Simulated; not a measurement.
# CHGeSi (doublet): one geometry, many settings at a displaced geometry (v1)

What do other methods and options give for CHGeSi (doublet) at this geometry, and how long do they take?

Computed with an electronic-structure code, Gaussian basis. Level: the settings change from run to run.

19 further runs of the same task are left out: 11 that didn't finish, 8 set aside as unsound or not needed. Runs told in other sessions of the task aren't counted.

### Step 1. The system

The geometry is a PBE0/def2-TZVP stationary point (not a proven minimum) with its atoms shifted at random (size 0.040 Å). No spin-orbit coupling is included. The filled d shell of Ge may be among the frozen orbitals whatever the setting's name suggests.

4 atoms, charge 0, spin multiplicity 2.

Atoms are counted from 1 here; the program's logs count them from 0.

Bond lengths: C1–Si2 1.711 Å, C1–Ge3 1.917 Å, Si2–Ge3 2.533 Å, Si2–H4 1.491 Å. Angles: Si2–C1–Ge3 88.4°, C1–Si2–Ge3 49.2°, C1–Si2–H4 124.1°, Ge3–Si2–H4 173.2°, C1–Ge3–Si2 42.5°.

### Step 2. MP2 on UHF/cc-pVDZ

File in.yaml:

```yaml
crystal:
  periodic: [false, false, false]
  atoms:
    - {symbol: C, position_ang: [-0.029400, -1.131308, 0.648392]}
    - {symbol: Si, position_ang: [-0.030233, 0.206155, 1.715695]}
    - {symbol: Ge, position_ang: [0.017731, 0.106088, -0.814991]}
    - {symbol: H, position_ang: [-0.085046, 0.090926, 3.201721]}
basis:
  gaussian: {orbitals: cc-pVDZ, fitting: {mean_field: def2-universal-jkfit}}
magnetization: {spin_polarized: true, initial_magnetization: 1}
hamiltonian: {pseudopotentials: {relativity: scalar}}
correlation: {method: mp2, electrons: valence}
scf: {lower_state_search: full}
```

Command:

```
$ dft run in.yaml --threads 1 --pin off --events-out ev --progress --plain --max-ram 2393MiB
```

Output:

```text
Functional definition: HF
  name "HF"
  cite "Fock, Z. Phys. 61, 126 (1930) doi:10.1007/BF01340294"
  parent pbe
  exchange = exact_x
  correlation = 0
487 factors; integrals over basis functions are off by at most 3.3e-1 eV
mean field evaluation 1: about -65854.6344 eV, gradient 2.2e1 eV
mean field evaluation 2: about -65855.5427 eV, gradient 2.0e1 eV
mean field evaluation 4: about -65858.1857 eV, gradient 1.2e0 eV
mean field evaluation 8: about -65858.2847 eV, gradient 9.7e-2 eV
mean field evaluation 16: about -65858.0323 eV, gradient 1.4e0 eV
mean field evaluation 32: about -65858.0325 eV, gradient 2.6e0 eV
mean field evaluation 64: about -65855.9197 eV, gradient 8.7e0 eV
mean field evaluation 96: about -65858.1905 eV, gradient 8.3e-1 eV
mean field evaluation 128: about -65794.0897 eV, gradient 1.7e2 eV
mean field -65858.28489063 eV, -2420.2473293817 hartree, gradient 2.3e-6 eV, S^2 0.948022; 11 other end points of the search recorded, 0 dependent functions left out
15 core orbitals not correlated: weight in the atoms' cores, before any rotation towards them, 1.000 or more for the frozen orbitals, at most 0.000 for the correlated occupied ones
reference -65858.28489063 eV, -2420.2473293817 hartree; 12, 11 occupied and 37, 38 virtual orbitals, 487 factors
second order -7.82275671 eV of doubles, -0.00000000 eV of singles
Total energy: -65866.10764734 eV, -2420.5348103884 hartree
Relativity: scalar
```

Wall time 6.5 s (1 thread of Arm Neoverse V1, shared host).

From the report: ⟨S²⟩ of the determinant 0.948 (pure doublet: 0.75).

### Step 3. BCCD on ROHF/cc-pVDZ

File in.yaml:

```yaml
crystal:
  periodic: [false, false, false]
  atoms:
    - {symbol: C, position_ang: [-0.029400, -1.131308, 0.648392]}
    - {symbol: Si, position_ang: [-0.030233, 0.206155, 1.715695]}
    - {symbol: Ge, position_ang: [0.017731, 0.106088, -0.814991]}
    - {symbol: H, position_ang: [-0.085046, 0.090926, 3.201721]}
basis:
  gaussian: {orbitals: cc-pVDZ}
magnetization: {spin_polarized: false, initial_magnetization: 1}
hamiltonian: {pseudopotentials: {relativity: scalar}}
correlation: {method: bccd, electrons: outside_noble_gas}
scf: {omitted_lower_state_checks: [cluster_reference]}
```

Same command.

Output (excerpt; [...] marks lines left out):

```text
Functional definition: HF
  name "HF"
  cite "Fock, Z. Phys. 61, 126 (1930) doi:10.1007/BF01340294"
  parent pbe
[...]
689 factors; integrals over basis functions are off by at most 1.1e-3 eV
[...]
mean field -65857.92938197 eV, -2420.2342646796 hartree, gradient 5.0e-6 eV, S^2 0.750000; 5 other end points of the search recorded, 0 dependent functions left out
20 core orbitals not correlated: weight in the atoms' cores, before any rotation towards them, 0.999 or more for the frozen orbitals, at most 0.001 for the correlated occupied ones
reference -65857.92938197 eV, -2420.2342646796 hartree; 7, 6 occupied and 37, 38 virtual orbitals, 689 factors
second order -7.67956510 eV of doubles, -0.11535007 eV of singles
cycle   1  -8.11894595 eV  change   -3.2e-1 eV  update   1.2e-1
[...]
cycle  16  -8.57683945 eV  change    3.7e-6 eV  update   1.3e-5
Total energy: -65866.50622142 eV, -2420.5494577158 hartree
Relativity: scalar
Checks for a lower state left out: cluster_reference
```

Run time: 5.5 s. Hardware: 1 thread of Arm Neoverse V1, shared host.

From the report: correlation -8.5768 eV; largest double amplitude 0.09.

### Step 4. CISD/cc-pVDZ

Edit in.yaml of step 3 so:

```diff
@@ -10,4 +10,4 @@
 magnetization: {spin_polarized: false, initial_magnetization: 1}
-hamiltonian: {pseudopotentials: {relativity: scalar}}
-correlation: {method: bccd, electrons: outside_noble_gas}
-scf: {omitted_lower_state_checks: [cluster_reference]}
+correlation: {active_space: {ras: {orbitals: [6, 1, 37], electrons: 13, max_holes: 2, max_particles: 2}, fixed_orbitals: true}}
+accuracy: high
+output: {forces: true}
```

Launched as before.

Output (excerpt; [...] marks lines left out):

```text
Functional definition: HF
  name "HF"
  cite "Fock, Z. Phys. 61, 126 (1930) doi:10.1007/BF01340294"
  parent pbe
[...]
1363 factors; integrals over basis functions are off by at most 4.5e-9 eV
[...]
mean field -65377.01352121 eV, -2402.5609327730 hartree, gradient 4.6e-8 eV, S^2 0.750000; 5 other end points of the search recorded, 0 dependent functions left out
reference -65377.01352121 eV, -2402.5609327730 hartree; 27, 26 occupied and 37, 38 virtual orbitals, 1363 factors
state -65384.51666845 eV, -2402.8366683482 hartree
[...]
Total energy: -65384.51666845 eV, -2402.8366683482 hartree
Atom 0 at    -0.029400    -1.131308     0.648392 Å, force     0.024923    -0.555590    -1.687933 eV/Å
Atom 1 at    -0.030233     0.206155     1.715695 Å, force    -0.004645     1.067600     0.501375 eV/Å
Atom 2 at     0.017731     0.106088    -0.814991 Å, force    -0.024099    -0.573706     1.036322 eV/Å
Atom 3 at    -0.085046     0.090926     3.201721 Å, force     0.003821     0.061696     0.150236 eV/Å
Dipole moment:     0.005001     0.269406    -0.065987 e Å
```

It took 20 s on 1 thread of Arm Neoverse V1, shared host; peak memory 0.29 GiB.

From the report: 128,582 determinants.

### Step 5. NEVPT2(3,6)/STO-3G

File in.yaml:

```yaml
crystal:
  periodic: [false, false, false]
  atoms:
    - {symbol: C, position_ang: [-0.029400, -1.131308, 0.648392]}
    - {symbol: Si, position_ang: [-0.030233, 0.206155, 1.715695]}
    - {symbol: Ge, position_ang: [0.017731, 0.106088, -0.814991]}
    - {symbol: H, position_ang: [-0.085046, 0.090926, 3.201721]}
basis:
  gaussian: {orbitals: STO-3G}
magnetization: {spin_polarized: false, initial_magnetization: 1}
correlation: {method: sc_nevpt2, electrons: outside_noble_gas, active_space: {window: {electrons: 3, orbitals: 6}}}
accuracy: high
```

The command is unchanged.

Output:

```text
Functional definition: HF
  name "HF"
  cite "Fock, Z. Phys. 61, 126 (1930) doi:10.1007/BF01340294"
  parent pbe
  exchange = exact_x
  correlation = 0
529 factors; integrals over basis functions are off by at most 4.5e-9 eV
mean field evaluation 1: about -64627.0093 eV, gradient 2.3e1 eV
mean field evaluation 2: about -64627.0466 eV, gradient 2.3e1 eV
mean field evaluation 4: about -64629.5437 eV, gradient 2.3e0 eV
mean field evaluation 8: about -64629.8429 eV, gradient 2.3e-1 eV
mean field evaluation 16: about -64627.2221 eV, gradient 5.8e0 eV
mean field evaluation 32: about -64629.8172 eV, gradient 1.2e0 eV
mean field -64629.84324722 eV, -2375.1029316542 hartree, gradient 7.0e-8 eV, S^2 0.750000; 5 other end points of the search recorded, 0 dependent functions left out
reference -64629.84324722 eV, -2375.1029316542 hartree; 27, 26 occupied and 6, 7 virtual orbitals, 529 factors
state -64630.99161826 eV, -2375.1451335117 hartree
state -64630.99161826 eV, -2375.1451335117 hartree; corrected -64633.91922924 eV, -2375.2527212307 hartree
Total energy: -64633.91922924 eV, -2375.2527212307 hartree
```

It took 1.8 s on 1 thread of Arm Neoverse V1, shared host.

From the report: 90 determinants; active occupations 1.88, 0.99, 0.09, 0.03, 0.01, 0.00.

### Step 6. HF (ROHF)/cc-pVDZ

Edit in.yaml of step 5 so:

```diff
@@ -8,5 +8,5 @@
 basis:
-  gaussian: {orbitals: STO-3G}
+  gaussian: {orbitals: cc-pVDZ}
 magnetization: {spin_polarized: false, initial_magnetization: 1}
-correlation: {method: sc_nevpt2, electrons: outside_noble_gas, active_space: {window: {electrons: 3, orbitals: 6}}}
-accuracy: high
+hamiltonian: {xc: hf}
+output: {orbitals: {seedname: orbitals}}
```

Same command.

Output:

```text
Functional definition: HF
  name "HF"
  cite "Fock, Z. Phys. 61, 126 (1930) doi:10.1007/BF01340294"
  parent pbe
  exchange = exact_x
  correlation = 0
689 factors; integrals over basis functions are off by at most 1.1e-3 eV
mean field evaluation 1: about -65373.6616 eV, gradient 3.0e1 eV
mean field evaluation 2: about -65373.6679 eV, gradient 3.0e1 eV
mean field evaluation 4: about -65376.8191 eV, gradient 4.0e0 eV
mean field evaluation 8: about -65376.9737 eV, gradient 5.8e-1 eV
mean field evaluation 16: about -65310.8353 eV, gradient 2.2e2 eV
mean field evaluation 32: about -65374.7117 eV, gradient 2.1e0 eV
mean field evaluation 64: about -65372.3595 eV, gradient 3.4e1 eV
mean field -65377.01337599 eV, -2402.5609274364 hartree, gradient 1.2e-5 eV, S^2 0.750000; 1 other end points of the search recorded, 0 dependent functions left out
reference -65377.01337599 eV, -2402.5609274364 hartree; 27, 26 occupied and 37, 38 virtual orbitals, 689 factors
Total energy: -65377.01337599 eV, -2402.5609274364 hartree
```

It took 2.2 s on 1 thread of Arm Neoverse V1, shared host.

### Step 7. MP2 on ROHF/cc-pVDZ

Edit in.yaml of step 6 so:

```diff
@@ -10,3 +10,3 @@
 magnetization: {spin_polarized: false, initial_magnetization: 1}
-hamiltonian: {xc: hf}
-output: {orbitals: {seedname: orbitals}}
+correlation: {method: mp2, electrons: valence}
+output: {forces: true}
```

Launched as before.

Output (excerpt; [...] marks lines left out):

```text
Functional definition: HF
  name "HF"
  cite "Fock, Z. Phys. 61, 126 (1930) doi:10.1007/BF01340294"
  parent pbe
[...]
689 factors; integrals over basis functions are off by at most 1.1e-3 eV
[...]
mean field -65377.01337599 eV, -2402.5609274364 hartree, gradient 2.2e-6 eV, S^2 0.750000; 5 other end points of the search recorded, 0 dependent functions left out
[...]
15 core orbitals not correlated: weight in the atoms' cores, before any rotation towards them, 1.000 or more for the frozen orbitals, at most 0.000 for the correlated occupied ones
reference -65377.01337599 eV, -2402.5609274364 hartree; 12, 11 occupied and 37, 38 virtual orbitals, 689 factors
second order -8.15598093 eV of doubles, -0.11507786 eV of singles
[...]
Total energy: -65385.28443478 eV, -2402.8648832405 hartree
Atom 0 at    -0.029400    -1.131308     0.648392 Å, force     0.031922    -0.470711    -1.856709 eV/Å
Atom 1 at    -0.030233     0.206155     1.715695 Å, force    -0.012830     0.905680     0.743904 eV/Å
Atom 2 at     0.017731     0.106088    -0.814991 Å, force    -0.023328    -0.625604     0.912697 eV/Å
Atom 3 at    -0.085046     0.090926     3.201721 Å, force     0.004236     0.190636     0.200108 eV/Å
Dipole moment:     0.006525     0.363042    -0.010651 e Å
```

Run time: 6.5 s. Hardware: 1 thread of Arm Neoverse V1, shared host.

### Step 8. NEVPT4(SD)(7,6)/STO-3G

Edit in.yaml of step 7 so:

```diff
@@ -8,5 +8,4 @@
 basis:
-  gaussian: {orbitals: cc-pVDZ}
+  gaussian: {orbitals: STO-3G}
 magnetization: {spin_polarized: false, initial_magnetization: 1}
-correlation: {method: mp2, electrons: valence}
-output: {forces: true}
+correlation: {method: fic_nevpt4_sd, electrons: outside_noble_gas, active_space: {window: {electrons: 7, orbitals: 6}}}
```

The command is unchanged.

Output (excerpt; [...] marks lines left out):

```text
Functional definition: HF
  name "HF"
  cite "Fock, Z. Phys. 61, 126 (1930) doi:10.1007/BF01340294"
  parent pbe
[...]
353 factors; integrals over basis functions are off by at most 3.2e-5 eV
[...]
mean field -64629.84313119 eV, -2375.1029273902 hartree, gradient 3.0e-6 eV, S^2 0.750000; 5 other end points of the search recorded, 0 dependent functions left out
reference -64629.84313119 eV, -2375.1029273902 hartree; 27, 26 occupied and 6, 7 virtual orbitals, 353 factors
state -64631.75827363 eV, -2375.1733075767 hartree
state -64631.75827363 eV, -2375.1733075767 hartree; corrected -64634.72816871 eV, -2375.2824492077 hartree
state -64631.52840951 eV, -2375.1648602262 hartree
state -64631.52840951 eV, -2375.1648602262 hartree; corrected -64634.82103103 eV, -2375.2858618352 hartree
state -64631.52840951 eV, -2375.1648602262 hartree; corrected -64634.82103103 eV, -2375.2858618352 hartree
state -64631.46644426 eV, -2375.1625830451 hartree
state -64631.46644426 eV, -2375.1625830451 hartree; corrected -64634.75625453 eV, -2375.2834813426 hartree
state -64631.52840951 eV, -2375.1648602262 hartree; corrected -64634.82103103 eV, -2375.2858618352 hartree
WARN: the results are in doubt because another end's mean lies 0.230 eV lower, and its corrected mean 0.093 eV higher
Total energy: -64634.82103103 eV, -2375.2858618352 hartree
In doubt: another end's mean lies 0.230 eV lower, and its corrected mean 0.093 eV higher
```

Wall time 4.9 s (1 thread of Arm Neoverse V1, shared host).

From the report: 300 determinants; active occupations 1.99, 1.93, 1.89, 1.01, 0.10, 0.08. Mind the lines of doubt at the end of the log.

### Step 9. BCCD on ROHF/cc-pVDZ

Edit in.yaml of step 8 so:

```diff
@@ -8,4 +8,6 @@
 basis:
-  gaussian: {orbitals: STO-3G}
+  gaussian: {orbitals: cc-pVDZ}
 magnetization: {spin_polarized: false, initial_magnetization: 1}
-correlation: {method: fic_nevpt4_sd, electrons: outside_noble_gas, active_space: {window: {electrons: 7, orbitals: 6}}}
+correlation: {method: bccd, electrons: outside_noble_gas}
+scf: {lower_state_search: off}
+output: {forces: true}
```

Same command.

Output (excerpt; [...] marks lines left out):

```text
Functional definition: HF
  name "HF"
  cite "Fock, Z. Phys. 61, 126 (1930) doi:10.1007/BF01340294"
  parent pbe
[...]
689 factors; integrals over basis functions are off by at most 1.1e-3 eV
[...]
mean field -65377.01337599 eV, -2402.5609274364 hartree, gradient 2.2e-6 eV, S^2 0.750000; 0 other end points of the search recorded, 0 dependent functions left out
20 core orbitals not correlated: weight in the atoms' cores, before any rotation towards them, 0.999 or more for the frozen orbitals, at most 0.001 for the correlated occupied ones
reference -65377.01337599 eV, -2402.5609274364 hartree; 7, 6 occupied and 37, 38 virtual orbitals, 689 factors
second order -7.66203226 eV of doubles, -0.11499190 eV of singles
cycle   1  -8.10896734 eV  change   -3.3e-1 eV  update   1.2e-1
[...]
cycle  21  -8.56665500 eV  change    5.9e-7 eV  update   7.1e-7
[...]
Total energy: -65385.58003100 eV, -2402.8757462012 hartree
Atom 0 at    -0.029400    -1.131308     0.648392 Å, force     0.025233    -0.659069    -1.809426 eV/Å
Atom 1 at    -0.030233     0.206155     1.715695 Å, force     0.001799     1.288009     0.703480 eV/Å
Atom 2 at     0.017731     0.106088    -0.814991 Å, force    -0.021787    -0.631356     0.803087 eV/Å
Atom 3 at    -0.085046     0.090926     3.201721 Å, force    -0.005245     0.002416     0.302859 eV/Å
Dipole moment:     0.005585     0.264624    -0.080111 e Å
Checks for a lower state left out: starts, cluster_reference, orbital_swaps, neighbouring_geometries, increment
```

Wall time 10 s (1 thread of Arm Neoverse V1, shared host); peak memory 0.26 GiB.

From the report: correlation -8.5667 eV; largest double amplitude 0.09.

### Step 10. MRCISD+Q(relaxed)(7,4)/STO-3G

Edit in.yaml of step 9 so:

```diff
@@ -8,6 +8,4 @@
 basis:
-  gaussian: {orbitals: cc-pVDZ}
+  gaussian: {orbitals: STO-3G}
 magnetization: {spin_polarized: false, initial_magnetization: 1}
-correlation: {method: bccd, electrons: outside_noble_gas}
-scf: {lower_state_search: off}
-output: {forces: true}
+correlation: {method: fic_mrcisd_q_relaxed, electrons: all, active_space: {window: {electrons: 7, orbitals: 4}}}
```

The command is unchanged.

Output (excerpt; [...] marks lines left out):

```text
Functional definition: HF
  name "HF"
  cite "Fock, Z. Phys. 61, 126 (1930) doi:10.1007/BF01340294"
  parent pbe
[...]
353 factors; integrals over basis functions are off by at most 3.2e-5 eV
[...]
mean field -64629.84313119 eV, -2375.1029273902 hartree, gradient 3.0e-6 eV, S^2 0.750000; 5 other end points of the search recorded, 0 dependent functions left out
reference -64629.84313119 eV, -2375.1029273902 hartree; 27, 26 occupied and 6, 7 virtual orbitals, 353 factors
state -64629.84313119 eV, -2375.1029273902 hartree
contracted CI cycle   1: correlation 0.00000000 eV, 0.0000000000 hartree, residual 1.39e1 eV
contracted CI cycle   2: correlation -4.08107641 eV, -0.1499767916 hartree, residual 3.54e0 eV
contracted CI cycle   3: correlation -4.41324775 eV, -0.1621838634 hartree, residual 1.43e0 eV
contracted CI cycle   4: correlation -4.47429437 eV, -0.1644272852 hartree, residual 5.82e-1 eV
contracted CI cycle   5: correlation -4.48431810 eV, -0.1647956505 hartree, residual 2.66e-1 eV
contracted CI cycle   6: correlation -4.48635087 eV, -0.1648703536 hartree, residual 1.11e-1 eV
contracted CI cycle   7: correlation -4.48668279 eV, -0.1648825513 hartree, residual 4.11e-2 eV
contracted CI cycle   8: correlation -4.48673579 eV, -0.1648844990 hartree, residual 1.91e-2 eV
contracted CI cycle   9: correlation -4.48674583 eV, -0.1648848679 hartree, residual 7.52e-3 eV
contracted CI cycle  10: correlation -4.48674749 eV, -0.1648849291 hartree, residual 3.34e-3 eV
state -64629.84313119 eV, -2375.1029273902 hartree; corrected -64634.98157577 eV, -2375.2917617455 hartree
WARN: 3 active orbitals are nearly empty or full. The corrections depend on them more than the energy does, and are more stable in an active space without them
Total energy: -64634.98157577 eV, -2375.2917617455 hartree
```

Run time: 2.2 s. Hardware: 1 thread of Arm Neoverse V1, shared host.

From the report: 4 determinants; active occupations 2.00, 2.00, 2.00, 1.00. The report marks this result as in doubt.

### Step 11. All runs side by side

 † marks a result that the program doubts.

```tsv
level	correlated	functions	energy (eV)	time
MP2 on UHF/cc-pVDZ (relativity set)	valence	64	-65866.1076	6.5 s
BCCD on ROHF/cc-pVDZ (relativity set)	outside noble gas	64	-65866.5062	5.5 s
CISD/cc-pVDZ	outside noble gas	64	-65384.5167	20 s
NEVPT2(3,6)/STO-3G	outside noble gas	33	-64633.9192	1.8 s
HF (ROHF)/cc-pVDZ		64	-65377.0134	2.2 s
MP2 on ROHF/cc-pVDZ	valence	64	-65385.2844	6.5 s
NEVPT4(SD)(7,6)/STO-3G †	outside noble gas	33	-64634.8210	4.9 s
BCCD on ROHF/cc-pVDZ	outside noble gas	64	-65385.5800	10 s
MRCISD+Q(relaxed)(7,4)/STO-3G †	all	33	-64634.9816	2.2 s
```

### Step 12. What came out

| quantity | value |
| --- | --- |
| runs | 9 |
| quickest | NEVPT2(3,6)/STO-3G, 1.8 s |
| slowest | CISD/cc-pVDZ, 20 s |

In words: Total energies in different bases, with other cores or another treatment of relativity can't be set against each other. «valence» and «outside noble gas» are the program's key words; the logs give how many orbitals each freezes, and for Ga to Kr the 3d shell needn't follow the word's plain sense. CISD/cc-pVDZ took 11 times as long as NEVPT2(3,6)/STO-3G; the jobs differ in more than the method.
